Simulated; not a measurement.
# C5H16BNSi: one molecule under many settings

How do the results and run time of C5H16BNSi respond when the settings are drawn wide?

The runs use an electronic-structure code, Gaussian basis; the settings change from run to run.

## Step 1: The relaxed structure

The geometry comes from an earlier relaxation with PBE0-D4 in a triple-zeta def2 set; it is a stationary point, not always the lowest conformer.

24 atoms, charge 0, spin multiplicity 1.

Atoms are counted from 1 here; the program's logs count them from 0.

Bond lengths: B1–N2 1.394 Å, B1–H9 1.203 Å, B1–H10 1.194 Å, N2–Si3 1.768 Å, N2–C5 1.482 Å, Si3–C4 1.863 Å, Si3–H11 1.484 Å, Si3–H12 1.488 Å, C4–H13 1.092 Å, C4–H14 1.093 Å, C4–H15 1.092 Å, C5–C6 1.528 Å, C5–C7 1.528 Å, C5–C8 1.521 Å, C6–H16 1.091 Å, C6–H17 1.093 Å, C6–H18 1.092 Å, C7–H19 1.093 Å and more. Angles: N2–B1–H9 117.1°, N2–B1–H10 123.6°, H9–B1–H10 119.3°, B1–N2–Si3 112.6°, B1–N2–C5 125.9°, Si3–N2–C5 121.5°, N2–Si3–C4 111.5°, N2–Si3–H11 108.8°, N2–Si3–H12 109.5°, C4–Si3–H11 110.5°, C4–Si3–H12 109.0°, H11–Si3–H12 107.5°, Si3–C4–H13 110.6°, Si3–C4–H14 110.5°, Si3–C4–H15 111.0°, H13–C4–H14 108.3°, H13–C4–H15 108.3°, H14–C4–H15 108.2° and more.

## Step 2: PBE0/def2-mTZVPP

Options: D3(BJ) with three-body dispersion.

in.yaml reads:

```yaml
crystal:
  periodic: [false, false, false]
  atoms:
    - {symbol: B, position_ang: [-1.403578, -1.495659, 0.148559]}
    - {symbol: N, position_ang: [-0.310646, -0.631158, 0.198753]}
    - {symbol: Si, position_ang: [0.199584, -0.276405, 1.854273]}
    - {symbol: C, position_ang: [-0.999935, 0.864062, 2.710173]}
    - {symbol: C, position_ang: [0.355607, -0.003458, -0.967261]}
    - {symbol: C, position_ang: [1.786240, -0.530300, -1.067309]}
    - {symbol: C, position_ang: [0.366894, 1.512615, -0.776527]}
    - {symbol: C, position_ang: [-0.372505, -0.321794, -2.264078]}
    - {symbol: H, position_ang: [-1.826341, -1.906682, 1.197514]}
    - {symbol: H, position_ang: [-1.931739, -1.834024, -0.867275]}
    - {symbol: H, position_ang: [0.323411, -1.553326, 2.599683]}
    - {symbol: H, position_ang: [1.544433, 0.361048, 1.832682]}
    - {symbol: H, position_ang: [-1.995543, 0.416324, 2.746619]}
    - {symbol: H, position_ang: [-0.675542, 1.061603, 3.735397]}
    - {symbol: H, position_ang: [-1.073275, 1.819323, 2.185150]}
    - {symbol: H, position_ang: [2.360652, -0.302759, -0.167540]}
    - {symbol: H, position_ang: [2.299995, -0.076111, -1.917865]}
    - {symbol: H, position_ang: [1.780964, -1.613533, -1.206560]}
    - {symbol: H, position_ang: [0.907927, 1.801528, 0.127874]}
    - {symbol: H, position_ang: [-0.653545, 1.896625, -0.707879]}
    - {symbol: H, position_ang: [0.859682, 1.997489, -1.622117]}
    - {symbol: H, position_ang: [0.139545, 0.179969, -3.087952]}
    - {symbol: H, position_ang: [-0.380704, -1.392848, -2.470729]}
    - {symbol: H, position_ang: [-1.406680, 0.026870, -2.240185]}
basis:
  gaussian: {orbitals: def2-mTZVPP}
hamiltonian: {xc: {name: PBE0}, dispersion: d3bjatm}
```

Run with:

```bash
> dft run in.yaml --threads 4 --pin off --events-out ev --progress --plain --max-ram 41984MiB --backend cpu
```

Log:

```text
Functional definition: PBE0
  name "PBE0"
  cite "Adamo & Barone, J. Chem. Phys. 110, 6158 (1999) doi:10.1063/1.478522"
  cite "Perdew, Burke & Ernzerhof, Phys. Rev. Lett. 77, 3865 (1996) doi:10.1103/PhysRevLett.77.3865"
  parent pbe
  parameter a = 0.25
  parameter kappa = 0.804
  parameter beta = 0.06672455060314922
  exchange = (1 - a)*pbe_x(kappa = kappa, mu = beta*pi^2/3) + a*exact_x
  correlation = pbe_c(beta = beta)
2434 factors; their error is unknown
mean field evaluation 1: about -15464.8573 eV, gradient 8.6e1 eV
mean field evaluation 2: about -15446.6047 eV, gradient 1.2e2 eV
mean field evaluation 4: about -15481.3210 eV, gradient 6.0e0 eV
mean field evaluation 8: about -15481.3955 eV, gradient 5.2e-1 eV
mean field evaluation 16: about -15481.4343 eV, gradient 3.4e-4 eV
mean field -15481.43434900 eV, -568.9322186325 hartree, gradient 5.0e-5 eV, S^2 0.000000; 0 other end points of the search recorded, 0 dependent functions left out
reference -15481.43439119 eV, -568.9322201832 hartree; 36, 36 occupied and 209, 209 virtual orbitals, 2434 factors
Total energy: -15482.02877285 eV, -568.9540633063 hartree
```

It took 3.6 s on 4 threads of AMD EPYC 7R13, shared host; peak memory 1.1 GiB.

## Step 3: PBEsol/x2c-TZVPPall

Edit in.yaml of step 2 so:

```diff
@@ -28,3 +28,4 @@
 basis:
-  gaussian: {orbitals: def2-mTZVPP}
-hamiltonian: {xc: {name: PBE0}, dispersion: d3bjatm}
+  gaussian: {orbitals: x2c-TZVPPall}
+hamiltonian: {xc: {name: PBEsol}}
+output: {forces: true}
```

Run with:

```bash
> dft run in.yaml --threads 4 --pin off --events-out ev --progress --plain --max-ram 41984MiB --backend cuda --devices 0, --max-vram 37GiB
```

Log, shortened:

```text
Functional definition: PBEsol
  name "PBEsol"
  cite "Perdew et al., Phys. Rev. Lett. 100, 136406 (2008) doi:10.1103/PhysRevLett.100.136406"
  cite "Perdew, Burke & Ernzerhof, Phys. Rev. Lett. 77, 3865 (1996) doi:10.1103/PhysRevLett.77.3865"
  parent pbesol
[...]
2471 factors; their error is unknown
[...]
mean field -15451.05034744 eV, -567.8156271704 hartree, gradient 2.8e-5 eV, S^2 0.000000; 0 other end points of the search recorded, 0 dependent functions left out
[...]
reference -15451.05040799 eV, -567.8156293954 hartree; 36, 36 occupied and 447, 447 virtual orbitals, 2471 factors
Total energy: -15451.05040799 eV, -567.8156293954 hartree
Relativity: scalar
Atom 0 at    -1.403578    -1.495659     0.148559 Å, force     0.001668     0.001643     0.024426 eV/Å
Atom 1 at    -0.310646    -0.631158     0.198753 Å, force     0.025987     0.010422    -0.153949 eV/Å
[...]
Atom 14 at    -1.073275     1.819323     2.185150 Å, force    -0.017560     0.259145    -0.141533 eV/Å
Atom 15 at     2.360652    -0.302759    -0.167540 Å, force     0.164315     0.076475     0.292211 eV/Å
Atom 16 at     2.299995    -0.076111    -1.917865 Å, force     0.138275     0.135087    -0.243489 eV/Å
Atom 17 at     1.780964    -1.613533    -1.206560 Å, force    -0.006006    -0.309973    -0.042250 eV/Å
Atom 18 at     0.907927     1.801528     0.127874 Å, force     0.168844     0.070240     0.293524 eV/Å
Atom 19 at    -0.653545     1.896625    -0.707879 Å, force    -0.295411     0.106839     0.015138 eV/Å
Atom 20 at     0.859682     1.997489    -1.622117 Å, force     0.144896     0.131407    -0.246834 eV/Å
Atom 21 at     0.139545     0.179969    -3.087952 Å, force     0.156226     0.148571    -0.227733 eV/Å
Atom 22 at    -0.380704    -1.392848    -2.470729 Å, force    -0.012014    -0.325426    -0.049594 eV/Å
Atom 23 at    -1.406680     0.026870    -2.240185 Å, force    -0.309920     0.093530     0.017530 eV/Å
Dipole moment:     0.158763     0.312299    -0.111087 e Å
```

It took 3.1 s on 1 × H100 (card shared with other runs) with 4 threads of AMD EPYC 7R13, shared host; peak host memory 1.1 GiB.

Largest force 0.346 eV/Å, dipole 1.77 D.

## Step 4: PBE0-DH/def2-SVPD

This run has atoms shaken by 0.03 Å, density fitting with cc-pVTZ-jkfit.

in.yaml reads:

```yaml
crystal:
  periodic: [false, false, false]
  atoms:
    - {symbol: B, position_ang: [-1.377050, -1.481927, 0.138138]}
    - {symbol: N, position_ang: [-0.319739, -0.626165, 0.206615]}
    - {symbol: Si, position_ang: [0.186242, -0.257743, 1.839409]}
    - {symbol: C, position_ang: [-1.013737, 0.852008, 2.677978]}
    - {symbol: C, position_ang: [0.330322, -0.005269, -1.030187]}
    - {symbol: C, position_ang: [1.834520, -0.517663, -1.114586]}
    - {symbol: C, position_ang: [0.425469, 1.557853, -0.727768]}
    - {symbol: C, position_ang: [-0.383479, -0.307851, -2.225899]}
    - {symbol: H, position_ang: [-1.803367, -1.927631, 1.186034]}
    - {symbol: H, position_ang: [-1.940353, -1.839902, -0.883453]}
    - {symbol: H, position_ang: [0.326414, -1.551247, 2.624686]}
    - {symbol: H, position_ang: [1.542921, 0.379796, 1.820020]}
    - {symbol: H, position_ang: [-2.018305, 0.426236, 2.756126]}
    - {symbol: H, position_ang: [-0.672179, 1.036240, 3.722707]}
    - {symbol: H, position_ang: [-1.043619, 1.844886, 2.156793]}
    - {symbol: H, position_ang: [2.436363, -0.349679, -0.156743]}
    - {symbol: H, position_ang: [2.236278, -0.070405, -1.902261]}
    - {symbol: H, position_ang: [1.812195, -1.651846, -1.220631]}
    - {symbol: H, position_ang: [0.910061, 1.808234, 0.134178]}
    - {symbol: H, position_ang: [-0.633543, 1.867322, -0.691896]}
    - {symbol: H, position_ang: [0.827922, 1.991444, -1.573020]}
    - {symbol: H, position_ang: [0.127935, 0.161448, -3.075003]}
    - {symbol: H, position_ang: [-0.372499, -1.440765, -2.445908]}
    - {symbol: H, position_ang: [-1.348827, -0.012801, -2.209967]}
basis:
  gaussian: {orbitals: def2-SVPD, fitting: {mean_field: cc-pVTZ-jkfit}}
hamiltonian: {xc: {name: PBE0-DH}}
output: {forces: true}
```

The command is unchanged.

Log, shortened:

```text
Functional definition: PBE0-DH
  name "PBE0-DH"
  cite "Brémond & Adamo, J. Chem. Phys. 135, 024106 (2011) doi:10.1063/1.3604569"
  cite "Perdew, Burke & Ernzerhof, Phys. Rev. Lett. 77, 3865 (1996) doi:10.1103/PhysRevLett.77.3865"
[...]
1154 factors; integrals over basis functions are off by at most 1.2e-1 eV
[...]
mean field -15464.85228447 eV, -568.3228390008 hartree, gradient 2.9e-6 eV, S^2 0.000000; 0 other end points of the search recorded, 0 dependent functions left out
12 core orbitals not correlated: weight in the atoms' cores, before any rotation towards them, 1.000 or more for the frozen orbitals, at most 0.000 for the correlated occupied ones
reference -15464.85231677 eV, -568.3228401880 hartree; 24, 24 occupied and 256, 256 virtual orbitals, 1154 factors
second order -38.69316617 eV of doubles, -0.00000000 eV of singles
[...]
Atom 14 at    -1.043619     1.844886     2.156793 Å, force    -0.169630    -0.711440     0.399615 eV/Å
Atom 15 at     2.436363    -0.349679    -0.156743 Å, force    -0.896401     0.191096    -1.325656 eV/Å
Atom 16 at     2.236278    -0.070405    -1.902261 Å, force     2.369569     1.964212    -3.756425 eV/Å
Atom 17 at     1.812195    -1.651846    -1.220631 Å, force     0.098422     1.306106    -0.225550 eV/Å
Atom 18 at     0.910061     1.808234     0.134178 Å, force     1.586601     0.580289     2.477431 eV/Å
Atom 19 at    -0.633543     1.867322    -0.691896 Å, force     0.296463     0.320809     0.238675 eV/Å
Atom 20 at     0.827922     1.991444    -1.573020 Å, force     1.291800     1.358375    -1.875259 eV/Å
Atom 21 at     0.127935     0.161448    -3.075003 Å, force    -0.107251     0.054226    -0.042621 eV/Å
Atom 22 at    -0.372499    -1.440765    -2.445908 Å, force    -0.024443     1.661756     0.342019 eV/Å
Atom 23 at    -1.348827    -0.012801    -2.209967 Å, force    -3.550288     1.145891     0.026875 eV/Å
Dipole moment:     0.156525     0.339418    -0.165800 e Å
```

It took 3 s on 1 × H100 (card shared with other runs) with 4 threads of AMD EPYC 7R13, shared host; peak host memory 1.4 GiB.

Largest force 6.629 eV/Å, dipole 1.96 D.

## Step 5: PBE0/def2-SVPD

Options: D4 dispersion, high accuracy.

in.yaml reads:

```yaml
crystal:
  periodic: [false, false, false]
  atoms:
    - {symbol: B, position_ang: [-1.403578, -1.495659, 0.148559]}
    - {symbol: N, position_ang: [-0.310646, -0.631158, 0.198753]}
    - {symbol: Si, position_ang: [0.199584, -0.276405, 1.854273]}
    - {symbol: C, position_ang: [-0.999935, 0.864062, 2.710173]}
    - {symbol: C, position_ang: [0.355607, -0.003458, -0.967261]}
    - {symbol: C, position_ang: [1.786240, -0.530300, -1.067309]}
    - {symbol: C, position_ang: [0.366894, 1.512615, -0.776527]}
    - {symbol: C, position_ang: [-0.372505, -0.321794, -2.264078]}
    - {symbol: H, position_ang: [-1.826341, -1.906682, 1.197514]}
    - {symbol: H, position_ang: [-1.931739, -1.834024, -0.867275]}
    - {symbol: H, position_ang: [0.323411, -1.553326, 2.599683]}
    - {symbol: H, position_ang: [1.544433, 0.361048, 1.832682]}
    - {symbol: H, position_ang: [-1.995543, 0.416324, 2.746619]}
    - {symbol: H, position_ang: [-0.675542, 1.061603, 3.735397]}
    - {symbol: H, position_ang: [-1.073275, 1.819323, 2.185150]}
    - {symbol: H, position_ang: [2.360652, -0.302759, -0.167540]}
    - {symbol: H, position_ang: [2.299995, -0.076111, -1.917865]}
    - {symbol: H, position_ang: [1.780964, -1.613533, -1.206560]}
    - {symbol: H, position_ang: [0.907927, 1.801528, 0.127874]}
    - {symbol: H, position_ang: [-0.653545, 1.896625, -0.707879]}
    - {symbol: H, position_ang: [0.859682, 1.997489, -1.622117]}
    - {symbol: H, position_ang: [0.139545, 0.179969, -3.087952]}
    - {symbol: H, position_ang: [-0.380704, -1.392848, -2.470729]}
    - {symbol: H, position_ang: [-1.406680, 0.026870, -2.240185]}
basis:
  gaussian: {orbitals: def2-SVPD}
hamiltonian: {xc: {name: PBE0}, dispersion: d4}
accuracy: high
output: {forces: true}
```

Launched as before.

Log, shortened:

```text
Functional definition: PBE0
  name "PBE0"
  cite "Adamo & Barone, J. Chem. Phys. 110, 6158 (1999) doi:10.1063/1.478522"
  cite "Perdew, Burke & Ernzerhof, Phys. Rev. Lett. 77, 3865 (1996) doi:10.1103/PhysRevLett.77.3865"
  parent pbe
[...]
5974 factors; integrals over basis functions are off by at most 3.6e-9 eV
[...]
mean field -15471.46250481 eV, -568.5657601178 hartree, gradient 2.1e-8 eV, S^2 0.000000; 0 other end points of the search recorded, 0 dependent functions left out
[...]
reference -15471.46251005 eV, -568.5657603103 hartree; 36, 36 occupied and 256, 256 virtual orbitals, 5974 factors
Total energy: -15472.03152477 eV, -568.5866712156 hartree
Atom 0 at    -1.403578    -1.495659     0.148559 Å, force     0.061748     0.046359     0.016865 eV/Å
Atom 1 at    -0.310646    -0.631158     0.198753 Å, force    -0.086495    -0.049127    -0.372874 eV/Å
[...]
Atom 14 at    -1.073275     1.819323     2.185150 Å, force    -0.020865     0.217510    -0.117344 eV/Å
Atom 15 at     2.360652    -0.302759    -0.167540 Å, force     0.119264     0.046104     0.167346 eV/Å
Atom 16 at     2.299995    -0.076111    -1.917865 Å, force     0.113811     0.090551    -0.167574 eV/Å
Atom 17 at     1.780964    -1.613533    -1.206560 Å, force     0.002672    -0.213443    -0.028730 eV/Å
Atom 18 at     0.907927     1.801528     0.127874 Å, force     0.106360     0.064150     0.164604 eV/Å
Atom 19 at    -0.653545     1.896625    -0.707879 Å, force    -0.198131     0.077436     0.011625 eV/Å
Atom 20 at     0.859682     1.997489    -1.622117 Å, force     0.100772     0.105688    -0.159628 eV/Å
Atom 21 at     0.139545     0.179969    -3.087952 Å, force     0.089645     0.090911    -0.165330 eV/Å
Atom 22 at    -0.380704    -1.392848    -2.470729 Å, force     0.002159    -0.207919    -0.053160 eV/Å
Atom 23 at    -1.406680     0.026870    -2.240185 Å, force    -0.199496     0.073897    -0.005835 eV/Å
Dipole moment:     0.153006     0.295276    -0.108812 e Å
```

Run time: 6 s. Hardware: 1 × H100 (card shared with other runs) with 4 threads of AMD EPYC 7R13, shared host; peak host memory 1.5 GiB.

Largest force 0.386 eV/Å, dipole 1.68 D.

## Step 6: wPBEh/aug-pcseg-2

Options: multiplicity 3, coordinates scaled by 1.05.

in.yaml reads:

```yaml
crystal:
  periodic: [false, false, false]
  atoms:
    - {symbol: B, position_ang: [-1.473757, -1.570442, 0.155987]}
    - {symbol: N, position_ang: [-0.326179, -0.662715, 0.208690]}
    - {symbol: Si, position_ang: [0.209563, -0.290225, 1.946987]}
    - {symbol: C, position_ang: [-1.049931, 0.907265, 2.845682]}
    - {symbol: C, position_ang: [0.373388, -0.003631, -1.015624]}
    - {symbol: C, position_ang: [1.875552, -0.556815, -1.120674]}
    - {symbol: C, position_ang: [0.385238, 1.588246, -0.815354]}
    - {symbol: C, position_ang: [-0.391131, -0.337884, -2.377282]}
    - {symbol: H, position_ang: [-1.917658, -2.002017, 1.257390]}
    - {symbol: H, position_ang: [-2.028326, -1.925726, -0.910639]}
    - {symbol: H, position_ang: [0.339581, -1.630993, 2.729667]}
    - {symbol: H, position_ang: [1.621654, 0.379101, 1.924317]}
    - {symbol: H, position_ang: [-2.095320, 0.437141, 2.883950]}
    - {symbol: H, position_ang: [-0.709319, 1.114683, 3.922167]}
    - {symbol: H, position_ang: [-1.126939, 1.910290, 2.294407]}
    - {symbol: H, position_ang: [2.478684, -0.317897, -0.175917]}
    - {symbol: H, position_ang: [2.414995, -0.079917, -2.013758]}
    - {symbol: H, position_ang: [1.870013, -1.694210, -1.266888]}
    - {symbol: H, position_ang: [0.953323, 1.891605, 0.134268]}
    - {symbol: H, position_ang: [-0.686223, 1.991457, -0.743273]}
    - {symbol: H, position_ang: [0.902666, 2.097363, -1.703223]}
    - {symbol: H, position_ang: [0.146522, 0.188968, -3.242349]}
    - {symbol: H, position_ang: [-0.399739, -1.462490, -2.594266]}
    - {symbol: H, position_ang: [-1.477014, 0.028214, -2.352194]}
basis:
  gaussian: {orbitals: aug-pcseg-2}
magnetization: {spin_polarized: true, initial_magnetization: 2}
hamiltonian: {xc: {name: wPBEh}}
```

Launched as before.

Log, shortened:

```text
Functional definition: wPBEh
  name "wPBEh"
  cite "Heyd, Scuseria & Ernzerhof, J. Chem. Phys. 118, 8207 (2003) doi:10.1063/1.1564060"
  cite "Krukau, Vydrov, Izmaylov & Scuseria, J. Chem. Phys. 125, 224106 (2006) doi:10.1063/1.2404663"
  cite "Heyd & Scuseria, J. Chem. Phys. 120, 7274 (2004) doi:10.1063/1.1668634"
  cite "Ernzerhof & Perdew, J. Chem. Phys. 109, 3313 (1998) doi:10.1063/1.476928"
  cite "Perdew, Burke & Ernzerhof, Phys. Rev. Lett. 77, 3865 (1996) doi:10.1103/PhysRevLett.77.3865"
  parent pbe
[...]
2724 factors; their error is unknown
285 factors; integrals over basis functions are off by at most 1.4e-6 eV
[...]
mean field -15477.10760894 eV, -568.7732138681 hartree, gradient 2.0e-5 eV, S^2 2.010502; 6 other end points of the search recorded, 0 dependent functions left out
reference -15477.10773283 eV, -568.7732184210 hartree; 37, 35 occupied and 703, 705 virtual orbitals, 2724 factors
Total energy: -15477.10773283 eV, -568.7732184210 hartree
```

It took 10 s on 1 × H100 (card shared with other runs) with 4 threads of AMD EPYC 7R13, shared host; peak host memory 1.5 GiB.

⟨S²⟩ 2.011.

## Step 7: B3LYP5/6-31G*

Options: multiplicity 3.

in.yaml reads:

```yaml
crystal:
  periodic: [false, false, false]
  atoms:
    - {symbol: B, position_ang: [-1.403578, -1.495659, 0.148559]}
    - {symbol: N, position_ang: [-0.310646, -0.631158, 0.198753]}
    - {symbol: Si, position_ang: [0.199584, -0.276405, 1.854273]}
    - {symbol: C, position_ang: [-0.999935, 0.864062, 2.710173]}
    - {symbol: C, position_ang: [0.355607, -0.003458, -0.967261]}
    - {symbol: C, position_ang: [1.786240, -0.530300, -1.067309]}
    - {symbol: C, position_ang: [0.366894, 1.512615, -0.776527]}
    - {symbol: C, position_ang: [-0.372505, -0.321794, -2.264078]}
    - {symbol: H, position_ang: [-1.826341, -1.906682, 1.197514]}
    - {symbol: H, position_ang: [-1.931739, -1.834024, -0.867275]}
    - {symbol: H, position_ang: [0.323411, -1.553326, 2.599683]}
    - {symbol: H, position_ang: [1.544433, 0.361048, 1.832682]}
    - {symbol: H, position_ang: [-1.995543, 0.416324, 2.746619]}
    - {symbol: H, position_ang: [-0.675542, 1.061603, 3.735397]}
    - {symbol: H, position_ang: [-1.073275, 1.819323, 2.185150]}
    - {symbol: H, position_ang: [2.360652, -0.302759, -0.167540]}
    - {symbol: H, position_ang: [2.299995, -0.076111, -1.917865]}
    - {symbol: H, position_ang: [1.780964, -1.613533, -1.206560]}
    - {symbol: H, position_ang: [0.907927, 1.801528, 0.127874]}
    - {symbol: H, position_ang: [-0.653545, 1.896625, -0.707879]}
    - {symbol: H, position_ang: [0.859682, 1.997489, -1.622117]}
    - {symbol: H, position_ang: [0.139545, 0.179969, -3.087952]}
    - {symbol: H, position_ang: [-0.380704, -1.392848, -2.470729]}
    - {symbol: H, position_ang: [-1.406680, 0.026870, -2.240185]}
basis:
  gaussian: {orbitals: "6-31G*"}
magnetization: {spin_polarized: true, initial_magnetization: 2}
hamiltonian: {xc: {name: B3LYP5}}
output: {forces: true}
```

Run with:

```bash
> dft run in.yaml --threads 4 --pin off --events-out ev --progress --plain --max-ram 41984MiB --backend cpu
```

Log, shortened:

```text
Functional definition: B3LYP5
  name "B3LYP5"
  cite "Stephens, Devlin, Chabalowski & Frisch, J. Phys. Chem. 98, 11623 (1994) doi:10.1021/j100096a001"
  cite "Becke, Phys. Rev. A 38, 3098 (1988) doi:10.1103/PhysRevA.38.3098"
  cite "Lee, Yang & Parr, Phys. Rev. B 37, 785 (1988) doi:10.1103/PhysRevB.37.785"
  cite "Vosko, Wilk & Nusair, Can. J. Phys. 58, 1200 (1980) doi:10.1139/p80-159"
[...]
1673 factors; integrals over basis functions are off by at most 9.1e-4 eV
[...]
mean field -15479.17825320 eV, -568.8493086412 hartree, gradient 1.8e-5 eV, S^2 2.007367; 5 other end points of the search recorded, 0 dependent functions left out
[...]
reference -15479.17853065 eV, -568.8493188374 hartree; 37, 35 occupied and 119, 121 virtual orbitals, 1673 factors
Total energy: -15479.17853065 eV, -568.8493188374 hartree
[...]
Atom 14 at    -1.073275     1.819323     2.185150 Å, force    -0.017780     0.101566    -0.010570 eV/Å
Atom 15 at     2.360652    -0.302759    -0.167540 Å, force     0.116179     0.013220     0.028329 eV/Å
Atom 16 at     2.299995    -0.076111    -1.917865 Å, force    -0.083187     0.088430    -0.126918 eV/Å
Atom 17 at     1.780964    -1.613533    -1.206560 Å, force     0.016729    -0.106882    -0.027084 eV/Å
Atom 18 at     0.907927     1.801528     0.127874 Å, force     0.049909     0.090419     0.024918 eV/Å
Atom 19 at    -0.653545     1.896625    -0.707879 Å, force    -0.086111     0.054543    -0.017035 eV/Å
Atom 20 at     0.859682     1.997489    -1.622117 Å, force     0.031335    -0.013954    -0.130353 eV/Å
Atom 21 at     0.139545     0.179969    -3.087952 Å, force     0.086933     0.084580    -0.081330 eV/Å
Atom 22 at    -0.380704    -1.392848    -2.470729 Å, force    -0.035646    -0.053597     0.020420 eV/Å
Atom 23 at    -1.406680     0.026870    -2.240185 Å, force    -0.048907    -0.021532     0.006950 eV/Å
Dipole moment:     0.755691     0.842463     0.004714 e Å
```

It took 10 s on 4 threads of AMD EPYC 7R13, shared host; peak memory 1.1 GiB.

Largest force 7.331 eV/Å, dipole 5.44 D, ⟨S²⟩ 2.007.

(Part 1 of 2 ends here.)
